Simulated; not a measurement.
Molecular dynamics of Eu₂Al₅Ag₅

Input file:

```yaml
accuracy: low
crystal:
  lattice:
    - [-4.578891, -5.672112, 0.0]
    - [4.578891, -5.672112, 0.0]
    - [0.0, 0.0, 10.071286]
  atoms:
    - { symbol: Eu, position: [0.30550573, 0.18508241, 0.06854154] }
    - { symbol: Eu, position: [0.53954832, 0.4253017, 0.50448149] }
    - { symbol: Al, position: [0.38137147, 0.77191423, 0.02329359] }
    - { symbol: Al, position: [0.91178933, 0.39993545, 0.23895299] }
    - { symbol: Al, position: [0.13545266, 0.62298376, 0.84610025] }
    - { symbol: Al, position: [0.07904038, 0.7155618, 0.17192458] }
    - { symbol: Al, position: [1.02423222, 0.27755602, 0.69654958] }
    - { symbol: Ag, position: [0.30337487, 0.26810226, 0.3490454] }
    - { symbol: Ag, position: [0.46548817, 0.48475994, 0.85959077] }
    - { symbol: Ag, position: [0.47212811, 0.51344269, 0.16777005] }
    - { symbol: Ag, position: [0.33900051, 0.26678063, 0.67449495] }
    - { symbol: Ag, position: [-0.03085417, 0.55474547, 0.4297657] }
    - { symbol: Eu, position: [0.72939033, 0.76016863, -0.04895494] }
    - { symbol: Eu, position: [0.00778298, 0.02573429, 0.50188524] }
    - { symbol: Al, position: [0.71786228, 0.23866887, 0.00421843] }
    - { symbol: Al, position: [0.3155567, 0.86373267, 0.30850418] }
    - { symbol: Al, position: [0.72480735, 0.13742304, 0.73066328] }
    - { symbol: Al, position: [0.66982178, 0.1200779, 0.28974228] }
    - { symbol: Al, position: [0.38507571, 0.96866152, 0.80967218] }
    - { symbol: Ag, position: [0.71639112, 0.79582337, 0.28994816] }
    - { symbol: Ag, position: [0.00090914, 0.00838712, 0.8359946] }
    - { symbol: Ag, position: [-0.03892559, 0.03984633, 0.10631922] }
    - { symbol: Ag, position: [0.82451932, 0.70830635, 0.67840791] }
    - { symbol: Ag, position: [0.52737948, -0.06087074, 0.52474339] }
basis:
  ecutwfc: 420.0
kpoints:
  mp_grid: { grid: [2, 2, 2] }
hamiltonian:
  xc: pbesol
scf:
  occupations: { method: fermi_dirac, width: 0.24 }
  lower_state_search: "off"
md:
  timestep: 2
  n_steps: 209
  ensemble: nvt_langevin
  temperature: 2240.0
  initial_velocities: maxwell_boltzmann
  seed: 911519
  friction: 0.02
  temperature_schedule:
    - { n_steps: 157, end_temperature: 300.0 }
    - { n_steps: 52, end_temperature: 300.0 }
```

Command:

```bash
$ dft run input.yaml --threads 4 --pin off --max-ram 10240MiB --backend cpu --events-out ev --progress --plain --runs-dir out
```

It goes on from the last frame of an earlier run, with new velocities.

Output, in part (step lines):

```
md step     0: t =     0.00 fs  T =  2146.7 K (target 2240.0 K)  F+E_penalty+E_count = -115102.41666055 eV  E_kin = 6.659475 eV  (21 SCF iters)
md step     1: t =     2.00 fs  T =  2400.3 K (target 2233.8 K)  F+E_penalty+E_count = -115102.61747133 eV  E_kin = 7.446301 eV  (17 SCF iters)
md step     2: t =     4.00 fs  T =  2348.4 K (target 2221.5 K)  F+E_penalty+E_count = -115102.84362600 eV  E_kin = 7.285385 eV  (17 SCF iters)
md step     3: t =     6.00 fs  T =  2230.3 K (target 2209.1 K)  F+E_penalty+E_count = -115103.05687048 eV  E_kin = 6.918943 eV  (17 SCF iters)
md step     4: t =     8.00 fs  T =  2410.7 K (target 2196.8 K)  F+E_penalty+E_count = -115103.26090669 eV  E_kin = 7.478588 eV  (17 SCF iters)
md step     5: t =    10.00 fs  T =  2538.0 K (target 2184.4 K)  F+E_penalty+E_count = -115103.46705435 eV  E_kin = 7.873610 eV  (14 SCF iters)
md step     6: t =    12.00 fs  T =  2489.5 K (target 2172.0 K)  F+E_penalty+E_count = -115103.65771460 eV  E_kin = 7.723014 eV  (12 SCF iters)
md step     7: t =    14.00 fs  T =  2561.5 K (target 2159.7 K)  F+E_penalty+E_count = -115103.82052320 eV  E_kin = 7.946384 eV  (13 SCF iters)
[... lines left out ...]
md step   209: t =   418.00 fs  T =   358.3 K (target 300.0 K)  F+E_penalty+E_count = -115109.73445012 eV  E_kin = 1.111577 eV  (13 SCF iters)
```

The steps, from the saved trajectory:

```csv
time (fs),T (K),potential energy less start (eV)
0,2147,0.000
14,2561,-1.404
28,2467,-1.721
42,2460,-0.656
56,1762,-0.021
70,1768,0.406
84,2120,-1.555
98,2241,-2.620
112,1470,-1.741
126,1826,-2.603
140,2343,-3.355
154,2208,-3.589
168,1667,-3.408
182,1549,-3.576
196,1312,-3.578
210,1263,-3.346
224,1232,-4.001
238,1092,-5.051
252,852,-5.309
266,960,-5.394
280,746,-5.217
294,719,-5.186
308,558,-5.444
322,588,-5.742
336,542,-5.933
350,468,-6.031
364,471,-6.260
378,486,-6.605
392,478,-6.923
406,479,-7.159
```

All steps were run. The schedule's set-point averaged 462 K over the second half and the system 719 K, so it lags behind the ramp. A run of 0.42 ps of so small a system gives no equilibrium averages. Spin polarisation was left off. Limits of this set-up: coarse k mesh, magnetic elements without spin, low accuracy level.

Mean squared displacements from the first frame to the last, about the centre of mass: Eu 0.32 Å², Al 0.84 Å², Ag 0.26 Å².

Last frame:

```xyz
24
Lattice="-4.5789 -5.6721 0.0000 4.5789 -5.6721 0.0000 0.0000 0.0000 10.0713" Properties=species:S:1:pos:R:3
Eu -0.457 -3.137 -0.125
Eu -0.420 -5.655 4.614
Al 1.991 -5.576 -0.250
Al -2.510 -6.838 2.162
Al 1.898 -4.488 6.905
Al 2.013 -4.093 2.342
Al -2.581 -7.043 7.032
Ag -0.391 -3.005 3.103
Ag -0.335 -5.755 7.982
Ag -0.274 -6.024 1.211
Ag -0.072 -2.946 6.563
Ag 2.128 -2.628 4.607
Eu -0.596 -8.651 -0.324
Eu -0.159 0.012 4.898
Al -2.587 -5.904 -0.324
Al 2.137 -6.944 2.381
Al -2.423 -4.168 7.072
Al -2.586 -4.197 2.191
Al 2.007 -7.014 7.394
Ag -0.115 -8.610 2.881
Ag -0.161 -0.019 8.247
Ag -0.283 -0.068 1.291
Ag -0.281 -8.582 6.675
Ag -2.668 -2.379 4.914
```

Time of the run: 37 min on 4 threads of Intel(R) Xeon(R) Platinum 8488C (Sapphire Rapids), on a shared host, peak memory 2.8 GiB.
